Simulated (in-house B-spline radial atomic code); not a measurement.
# At: excited configurations

How much energy does it take to promote electrons of At to other shells? Each configuration is solved by itself and compared with the reference.

Program: in-house B-spline radial atomic code version 1. Level of theory: Dirac-Hartree-Fock, average of configuration, Fermi nucleus, basis-set limit. These are calculated values, not measurements, unless marked.

## 1. The system

| Item | Value |
| --- | --- |
| element | astatine (Z = 85) |
| charge | 0 |
| electrons | 85 |
| configuration | [Xe] 4f14 5d10 6s2 6p5 |
| Hamiltonian | Dirac-Coulomb |
| nucleus | Fermi, rms radius 5.539 fm |

Outer shells as boxes (Hund's rule):

[Xe] 4f14 5d10 6s2 6p5
```
[Xe] core
4f [↑↓][↑↓][↑↓][↑↓][↑↓][↑↓][↑↓]
5d [↑↓][↑↓][↑↓][↑↓][↑↓]
6s [↑↓]
6p [↑↓][↑↓][↑ ]
```

The boxes draw the filling by Hund's rule, which heavy ions in jj coupling don't follow; these runs average over all states of the configuration.

The run's settings:

```ini
Z = 85
electrons = 85.0
configuration = [Xe] 4f14 5d10 6s2 6p5
hamiltonian = dirac
method = hf
spin_polarised = False
nucleus = fermi
rms_radius = 5.539118752509976
mass_number = 210
atomic_mass = 209.987147423
speed_of_light = 137.035999084
```

The reference is known from an earlier run: -22909.737659 hartree in all. Up to eight levels, counted from the top:

```tsv
orbital	occupation	energy (eV)	<r> (bohr)
5s1/2	2	-212.74	0.7964
5p1/2	2	-160.37	0.8428
5p3/2	4	-129.74	0.9237
5d3/2	4	-52.098	1.099
5d5/2	6	-47.917	1.135
6s1/2	2	-25.528	2.013
6p1/2	1.66667	-12.803	2.386
6p3/2	3.33333	-9.328	2.743
```

## 2. Run with [Kr] 4d10 4f14 5s2 5p5 5d10 6s2 6p5 9g1

Changes to the settings of step 1:

```diff
@@ -2,3 +2,3 @@
 electrons = 85.0
-configuration = [Xe] 4f14 5d10 6s2 6p5
+configuration = [Kr] 4d10 4f14 5s2 5p5 5d10 6s2 6p5 9g1
 hamiltonian = dirac
```

Main fields of the result record, rounded:

```text
{
  "status": "converged",
  "warnings": ["9g7/2 reaches the box edge", "9g9/2 reaches the box edge"],
  "iterations": 13,
  "energy [hartree]": {"total": -22904.7962399, "kinetic": 26992.0070721, "nuclear": -58195.0986691, "coulomb": 8702.22800305, "exact_exchange": -403.932645941},
  "breit [hartree]": {"gaunt": 31.50617, "retardation": -3.337323, "frequency_dependence": -0.675028},
  "qed [hartree]": {"self_energy": 24.27535, "uehling": -5.40361, "wichmann_kroll": 0.2609241},
  "recoil [hartree]": 0.03526482,
  "total_with_corrections [hartree]": -22858.1344943,
  "orbitals [hartree, bohr; first row names the columns]": [
    ["name", "occ", "eps", "<r>"],
    ["1s1/2", 2.0, -3542.8088, 0.015288],
    ["2s1/2", 2.0, -648.56853, 0.063559],
    ["2p1/2", 2.0, -622.61654, 0.052031],
    ["2p3/2", 4.0, -526.93033, 0.061289],
    ["3s1/2", 2.0, -161.5351, 0.16506],
    ["3p1/2", 2.0, -149.84558, 0.15594],
    ["3p3/2", 4.0, -128.01668, 0.17267],
    ["3d3/2", 4.0, -109.20668, 0.1499],
    ["3d5/2", 6.0, -104.65614, 0.15494],
    ["4s1/2", 2.0, -40.086484, 0.36286],
    ["4p1/2", 2.0, -34.92097, 0.36368],
    ["4p3/2", 4.0, -29.396963, 0.39718],
    ["4d3/2", 4.0, -21.031368, 0.39862],
    ["4d5/2", 6.0, -19.991163, 0.40936],
    ["4f5/2", 6.0, -9.0233946, 0.41295],
    ["4f7/2", 8.0, -8.7780135, 0.41864],
    ["5s1/2", 2.0, -8.3651395, 0.79163],
    ["5p1/2", 1.6667, -6.2978652, 0.82148],
    ["5p3/2", 3.3333, -5.1981695, 0.90103],
    ["5d3/2", 4.0, -2.4368724, 1.0782],
    ["5d5/2", 6.0, -2.2753736, 1.1114],
    ["6s1/2", 2.0, -1.3435187, 1.9126],
    ["6p1/2", 1.6667, -1.0326873, 2.2077],
    ["6p3/2", 3.3333, -0.83770677, 2.4705],
    ["9g7/2", 0.44444, -0.0061729015, 111.49],
    ["9g9/2", 0.55556, -0.0061729095, 111.49]
  ],
  "sum_r [bohr^k]": {"-1": 684.7248, "1": 160.4551, "2": 14076.75},
  "energy_minus_base [hartree]": 4.94141874,
  "energy_minus_base_with_corrections [hartree]": 4.93167775
}
```

It took 13 s on 1 thread, shared host.

energy_minus_base is the energy less that of the reference run.

## 3. Configuration [Xe] 4f14 5d10 6s2 6p4 7p1

Changes to the settings of step 2:

```diff
@@ -2,3 +2,3 @@
 electrons = 85.0
-configuration = [Kr] 4d10 4f14 5s2 5p5 5d10 6s2 6p5 9g1
+configuration = [Xe] 4f14 5d10 6s2 6p4 7p1
 hamiltonian = dirac
```

Results of the run:

```text
{
  "status": "converged",
  "iterations": 10,
  "energy [hartree]": {"total": -22909.4534775, "kinetic": 26997.4600844, "nuclear": -58241.4925566, "coulomb": 8739.84295645, "exact_exchange": -405.263961787},
  "breit [hartree]": {"gaunt": 31.51748, "retardation": -3.339029, "frequency_dependence": -0.6755743},
  "qed [hartree]": {"self_energy": 24.27563, "uehling": -5.403466, "wichmann_kroll": 0.2609195},
  "recoil [hartree]": 0.03525528,
  "total_with_corrections [hartree]": -22862.7822706,
  "orbitals [hartree, bohr; first row names the columns]": [
    ["name", "occ", "eps", "<r>"],
    ["1s1/2", 2.0, -3542.269, 0.015288],
    ["2s1/2", 2.0, -648.05675, 0.06356],
    ["2p1/2", 2.0, -622.10204, 0.052032],
    ["2p3/2", 4.0, -526.41906, 0.06129],
    ["3s1/2", 2.0, -161.04024, 0.16506],
    ["3p1/2", 2.0, -149.35213, 0.15594],
    ["3p3/2", 4.0, -127.5239, 0.17267],
    ["3d3/2", 4.0, -108.70931, 0.1499],
    ["3d5/2", 6.0, -104.15899, 0.15495],
    ["4s1/2", 2.0, -39.605906, 0.36289],
    ["4p1/2", 2.0, -34.443594, 0.36343],
    ["4p3/2", 4.0, -28.921128, 0.39683],
    ["4d3/2", 4.0, -20.550051, 0.3989],
    ["4d5/2", 6.0, -19.509902, 0.40965],
    ["5s1/2", 2.0, -8.0256333, 0.7964],
    ["5p1/2", 2.0, -6.0999535, 0.84288],
    ["5p3/2", 4.0, -4.9749697, 0.92367],
    ["4f5/2", 6.0, -8.5439234, 0.41369],
    ["4f7/2", 8.0, -8.298393, 0.41941],
    ["5d3/2", 4.0, -2.1204912, 1.0965],
    ["5d5/2", 6.0, -1.9673237, 1.1326],
    ["6s1/2", 2.0, -1.1111751, 1.9694],
    ["6p1/2", 1.3333, -0.64995782, 2.2887],
    ["6p3/2", 2.6667, -0.51514773, 2.5689],
    ["7p1/2", 0.33333, -0.08094984, 8.7034],
    ["7p3/2", 0.66667, -0.075975271, 9.3684]
  ],
  "sum_r [bohr^k]": {"-1": 685.2706, "1": 57.44203, "2": 157.9713},
  "energy_minus_base [hartree]": 0.284181133,
  "energy_minus_base_with_corrections [hartree]": 0.283901445
}
```

Run time: 3.9 s. Hardware: 1 thread, shared host.

Radial density 4πr²n(r) and radial functions P(r) = rR(r):

```tsv
r (bohr)	4πr²n	6p3/2	7p3/2
0.00227	44.42	0.0030	0.0005
0.00376	76.17	0.0072	0.0013
0.00623	111.0	0.0170	0.0029
0.0103	126.8	0.0368	0.0064
0.0171	114.2	0.0705	0.0122
0.0283	125.4	0.1056	0.0183
0.0468	161.3	0.0897	0.0155
0.0774	129.7	-0.0396	-0.0069
0.128	153.3	-0.1528	-0.0265
0.212	93.84	0.0566	0.0099
0.351	104.8	0.1971	0.0340
0.581	40.05	-0.2416	-0.0422
0.963	23.61	-0.1865	-0.0299
1.59	7.239	0.5263	0.0935
2.64	2.404	0.6657	0.0739
4.37	0.2578	0.2514	-0.1493
7.23	0.1380	0.0238	-0.3630
12.0	0.06586	-0.0007	-0.2655
19.8	0.002281	-0.0002	-0.0515
32.8	1.260e-06	0.0000	-0.0013
```

On the record's full grid the radial density has clear maxima near r = 0.010, 0.047, 0.13, 0.35, 7.2 bohr.

X-ray form factor of the spherical density:

```tsv
sinθ/λ (1/Å)	f (electrons)
0	85.000
0.1	79.788
0.2	71.604
0.3	63.770
0.4	56.979
0.6	45.988
0.8	37.978
1	31.874
1.4	22.908
1.8	17.560
2.5	13.226
4	7.499
6	4.635
```

## 4. Run with [Xe] 4f13 5d10 6s2 6p5 8f1

Changes to the settings of step 3:

```diff
@@ -2,3 +2,3 @@
 electrons = 85.0
-configuration = [Xe] 4f14 5d10 6s2 6p4 7p1
+configuration = [Xe] 4f13 5d10 6s2 6p5 8f1
 hamiltonian = dirac
```

Results of the run:

```text
{
  "status": "converged",
  "iterations": 10,
  "energy [hartree]": {"total": -22902.0605455, "kinetic": 26992.2048978, "nuclear": -58161.896966, "coulomb": 8670.46936471, "exact_exchange": -402.837842079},
  "breit [hartree]": {"gaunt": 31.53211, "retardation": -3.341785, "frequency_dependence": -0.6761942},
  "qed [hartree]": {"self_energy": 24.28044, "uehling": -5.404183, "wichmann_kroll": 0.2609545},
  "recoil [hartree]": 0.03527403,
  "total_with_corrections [hartree]": -22855.3739334,
  "orbitals [hartree, bohr; first row names the columns]": [
    ["name", "occ", "eps", "<r>"],
    ["1s1/2", 2.0, -3543.2295, 0.015288],
    ["2s1/2", 2.0, -649.09147, 0.063564],
    ["2p1/2", 2.0, -623.12067, 0.052035],
    ["2p3/2", 4.0, -527.45164, 0.061294],
    ["3s1/2", 2.0, -162.15653, 0.16506],
    ["3p1/2", 2.0, -150.46236, 0.15593],
    ["3p3/2", 4.0, -128.6349, 0.17265],
    ["3d3/2", 4.0, -109.8087, 0.14988],
    ["3d5/2", 6.0, -105.26081, 0.15492],
    ["4s1/2", 2.0, -40.569069, 0.36194],
    ["4p1/2", 2.0, -35.397449, 0.36229],
    ["4p3/2", 4.0, -29.832186, 0.39531],
    ["4d3/2", 4.0, -21.437828, 0.39671],
    ["4d5/2", 6.0, -20.386058, 0.40725],
    ["5s1/2", 2.0, -8.574974, 0.78587],
    ["5p1/2", 2.0, -6.6181509, 0.82909],
    ["5p3/2", 4.0, -5.4440764, 0.9066],
    ["4f5/2", 5.5714, -9.4716711, 0.40812],
    ["4f7/2", 7.4286, -9.2214493, 0.41357],
    ["5d3/2", 4.0, -2.508516, 1.0618],
    ["5d5/2", 6.0, -2.3418806, 1.0947],
    ["6s1/2", 2.0, -1.3430805, 1.9021],
    ["6p1/2", 1.6667, -0.82746718, 2.184],
    ["6p3/2", 3.3333, -0.67087988, 2.4479],
    ["8f5/2", 0.42857, -0.010220935, 67.347],
    ["8f7/2", 0.57143, -0.01022272, 67.331]
  ],
  "sum_r [bohr^k]": {"-1": 684.3342, "1": 116.3879, "2": 5188.798},
  "energy_minus_base [hartree]": 7.67711315,
  "energy_minus_base_with_corrections [hartree]": 7.69223871
}
```

Run time: 8.4 s. Hardware: 1 thread, shared host.

## 5. [Xe] 4f14 5d9 6s2 6p5 7f1

Changes to the settings of step 4:

```diff
@@ -2,3 +2,3 @@
 electrons = 85.0
-configuration = [Xe] 4f13 5d10 6s2 6p5 8f1
+configuration = [Xe] 4f14 5d9 6s2 6p5 7f1
 hamiltonian = dirac
```

Results of the run:

```text
{
  "status": "converged",
  "iterations": 10,
  "energy [hartree]": {"total": -22908.0698093, "kinetic": 26996.5820394, "nuclear": -58211.7514179, "coulomb": 8711.64626678, "exact_exchange": -404.546697501},
  "breit [hartree]": {"gaunt": 31.51947, "retardation": -3.339285, "frequency_dependence": -0.6757812},
  "qed [hartree]": {"self_energy": 24.27701, "uehling": -5.403697, "wichmann_kroll": 0.2609309},
  "recoil [hartree]": 0.03525689,
  "total_with_corrections [hartree]": -22861.3958999,
  "orbitals [hartree, bohr; first row names the columns]": [
    ["name", "occ", "eps", "<r>"],
    ["1s1/2", 2.0, -3542.6273, 0.015288],
    ["2s1/2", 2.0, -648.42531, 0.06356],
    ["2p1/2", 2.0, -622.46952, 0.052032],
    ["2p3/2", 4.0, -526.78735, 0.06129],
    ["3s1/2", 2.0, -161.40409, 0.16506],
    ["3p1/2", 2.0, -149.71657, 0.15594],
    ["3p3/2", 4.0, -127.88738, 0.17266],
    ["3d3/2", 4.0, -109.07247, 0.1499],
    ["3d5/2", 6.0, -104.52207, 0.15495],
    ["4s1/2", 2.0, -39.963289, 0.36286],
    ["4p1/2", 2.0, -34.800218, 0.36339],
    ["4p3/2", 4.0, -29.277336, 0.39678],
    ["4d3/2", 4.0, -20.902138, 0.39918],
    ["4d5/2", 6.0, -19.862027, 0.40995],
    ["5s1/2", 2.0, -8.3459882, 0.79323],
    ["5p1/2", 2.0, -6.4016405, 0.83829],
    ["5p3/2", 4.0, -5.2628486, 0.91752],
    ["4f5/2", 6.0, -8.8972983, 0.41336],
    ["4f7/2", 8.0, -8.651739, 0.41907],
    ["5d3/2", 3.6, -2.4060558, 1.0813],
    ["5d5/2", 5.4, -2.2486985, 1.1147],
    ["6s1/2", 2.0, -1.3199059, 1.921],
    ["6p1/2", 1.6667, -0.8111166, 2.2063],
    ["6p3/2", 3.3333, -0.6575191, 2.4703],
    ["7f5/2", 0.42857, -0.013913939, 47.868],
    ["7f7/2", 0.57143, -0.01391659, 47.854]
  ],
  "sum_r [bohr^k]": {"-1": 684.9208, "1": 96.75649, "2": 2662.992},
  "energy_minus_base [hartree]": 1.66784942,
  "energy_minus_base_with_corrections [hartree]": 1.67027218
}
```

Wall time 8.5 s (1 thread, shared host).

## 6. Run with [Xe] 4f14 5d10 6s1 6p5 9g1

Changes to the settings of step 5:

```diff
@@ -2,3 +2,3 @@
 electrons = 85.0
-configuration = [Xe] 4f14 5d9 6s2 6p5 7f1
+configuration = [Xe] 4f14 5d10 6s1 6p5 9g1
 hamiltonian = dirac
```

Results of the run:

```text
{
  "status": "converged",
  "warnings": ["9g7/2 reaches the box edge", "9g9/2 reaches the box edge"],
  "iterations": 10,
  "energy [hartree]": {"total": -22908.842857, "kinetic": 26996.402403, "nuclear": -58224.6795653, "coulomb": 8724.42431438, "exact_exchange": -404.990009079},
  "breit [hartree]": {"gaunt": 31.51745, "retardation": -3.339142, "frequency_dependence": -0.6757218},
  "qed [hartree]": {"self_energy": 24.27291, "uehling": -5.40283, "wichmann_kroll": 0.2608905},
  "recoil [hartree]": 0.03525529,
  "total_with_corrections [hartree]": -22862.1740434,
  "orbitals [hartree, bohr; first row names the columns]": [
    ["name", "occ", "eps", "<r>"],
    ["1s1/2", 2.0, -3542.4555, 0.015288],
    ["2s1/2", 2.0, -648.24073, 0.063561],
    ["2p1/2", 2.0, -622.28776, 0.052032],
    ["2p3/2", 4.0, -526.60462, 0.06129],
    ["3s1/2", 2.0, -161.22411, 0.16507],
    ["3p1/2", 2.0, -149.53805, 0.15594],
    ["3p3/2", 4.0, -127.70977, 0.17267],
    ["3d3/2", 4.0, -108.89511, 0.1499],
    ["3d5/2", 6.0, -104.34484, 0.15495],
    ["4s1/2", 2.0, -39.788827, 0.36292],
    ["4p1/2", 2.0, -34.629745, 0.36341],
    ["4p3/2", 4.0, -29.106963, 0.39681],
    ["4d3/2", 4.0, -20.735925, 0.39889],
    ["4d5/2", 6.0, -19.695743, 0.40963],
    ["5s1/2", 2.0, -8.2040468, 0.79723],
    ["5p1/2", 2.0, -6.2853446, 0.84202],
    ["5p3/2", 4.0, -5.1584499, 0.92189],
    ["4f5/2", 6.0, -8.7296351, 0.41367],
    ["4f7/2", 8.0, -8.4840756, 0.4194],
    ["5d3/2", 4.0, -2.3000623, 1.0934],
    ["5d5/2", 6.0, -2.1452098, 1.1284],
    ["6s1/2", 1.0, -1.3115267, 1.9513],
    ["6p1/2", 1.6667, -0.76779368, 2.2769],
    ["6p3/2", 3.3333, -0.62825384, 2.5599],
    ["9g7/2", 0.44444, -0.0061729304, 111.49],
    ["9g9/2", 0.55556, -0.0061729424, 111.49]
  ],
  "sum_r [bohr^k]": {"-1": 685.0728, "1": 160.1783, "2": 14076.75},
  "energy_minus_base [hartree]": 0.894801669,
  "energy_minus_base_with_corrections [hartree]": 0.892128624
}
```

Wall time 9.9 s (1 thread, shared host).

## 7. [Xe] 4f13 5d10 6s2 6p5 7d1

Changes to the settings of step 6:

```diff
@@ -2,3 +2,3 @@
 electrons = 85.0
-configuration = [Xe] 4f14 5d10 6s1 6p5 9g1
+configuration = [Xe] 4f13 5d10 6s2 6p5 7d1
 hamiltonian = dirac
```

Results of the run:

```text
{
  "status": "converged",
  "iterations": 10,
  "energy [hartree]": {"total": -22902.0851433, "kinetic": 26992.2259902, "nuclear": -58166.558523, "coulomb": 8675.08765971, "exact_exchange": -402.840270168},
  "breit [hartree]": {"gaunt": 31.53208, "retardation": -3.341781, "frequency_dependence": -0.6761922},
  "qed [hartree]": {"self_energy": 24.28043, "uehling": -5.404181, "wichmann_kroll": 0.2609544},
  "recoil [hartree]": 0.03527405,
  "total_with_corrections [hartree]": -22855.39856,
  "orbitals [hartree, bohr; first row names the columns]": [
    ["name", "occ", "eps", "<r>"],
    ["1s1/2", 2.0, -3543.1746, 0.015288],
    ["2s1/2", 2.0, -649.03648, 0.063564],
    ["2p1/2", 2.0, -623.06569, 0.052035],
    ["2p3/2", 4.0, -527.39666, 0.061294],
    ["3s1/2", 2.0, -162.10153, 0.16506],
    ["3p1/2", 2.0, -150.40736, 0.15593],
    ["3p3/2", 4.0, -128.5799, 0.17265],
    ["3d3/2", 4.0, -109.75371, 0.14988],
    ["3d5/2", 6.0, -105.20582, 0.15492],
    ["4s1/2", 2.0, -40.514075, 0.36194],
    ["4p1/2", 2.0, -35.342462, 0.36229],
    ["4p3/2", 4.0, -29.777192, 0.39531],
    ["4d3/2", 4.0, -21.38286, 0.39671],
    ["4d5/2", 6.0, -20.331088, 0.40725],
    ["5s1/2", 2.0, -8.5199862, 0.78588],
    ["5p1/2", 2.0, -6.5632019, 0.82908],
    ["5p3/2", 4.0, -5.3891157, 0.90659],
    ["4f5/2", 5.5714, -9.416696, 0.40812],
    ["4f7/2", 7.4286, -9.1664734, 0.41357],
    ["5d3/2", 4.0, -2.4535856, 1.0617],
    ["5d5/2", 6.0, -2.2869435, 1.0947],
    ["6s1/2", 2.0, -1.2878607, 1.9029],
    ["6p1/2", 1.6667, -0.77275165, 2.1866],
    ["6p3/2", 3.3333, -0.61646935, 2.453],
    ["7d3/2", 0.4, -0.034825121, 18.174],
    ["7d5/2", 0.6, -0.03487145, 18.195]
  ],
  "sum_r [bohr^k]": {"-1": 684.3891, "1": 67.25994, "2": 451.3731},
  "energy_minus_base [hartree]": 7.65251534,
  "energy_minus_base_with_corrections [hartree]": 7.6676121
}
```

Run time: 6.2 s. Hardware: 1 thread, shared host.

## 8. The excitation energies

| net move | configuration | energy above the reference (eV) | with Breit, QED, recoil (eV) | largest <r> (bohr) |
| --- | --- | --- | --- | --- |
| 6p → 7p | [Xe] 4f14 5d10 6s2 6p4 7p1 | 7.733 | 7.725 | 9.37 |
| 6s → 9g | [Xe] 4f14 5d10 6s1 6p5 9g1 | 24.349 | 24.276 | 111 |
| 5d → 7f | [Xe] 4f14 5d9 6s2 6p5 7f1 | 45.384 | 45.450 | 47.9 |
| 5p → 9g | [Kr] 4d10 4f14 5s2 5p5 5d10 6s2 6p5 9g1 | 134.46 | 134.20 | 111 |
| 4f → 7d | [Xe] 4f13 5d10 6s2 6p5 7d1 | 208.24 | 208.65 | 18.2 |
| 4f → 8f | [Xe] 4f13 5d10 6s2 6p5 8f1 | 208.90 | 209.32 | 67.3 |

Quantum defects of the promoted electron, δ = n − ζ/√(−2ε) with ζ = 1 and ε its orbital energy in hartree:

| promotion | δ |
| --- | --- |
| 6p → 7p | 4.462 |
| 5d → 7f | 1.006 |
| 4f → 7d | 3.212 |
| 4f → 8f | 1.006 |

What this shows: At the bottom stands 6p → 7p (7.733 eV), at the top 4f → 8f (208.90 eV). 5 of them lie more than 2 % above the ionisation threshold that Koopmans' theorem gives (9.328 eV), where such states can decay by emitting an electron. Of those tabulated, the defect is largest for 7p (4.46) and least for 7f (1.01): low angular momentum penetrates the core, high angular momentum stays outside it. Two partly filled shells share a symmetry and can mix in the average, which may lower the energy, for: 6p → 7p; 5p → 9g; 4f → 8f. These are averages over configurations, without correlation, not spectroscopic levels.
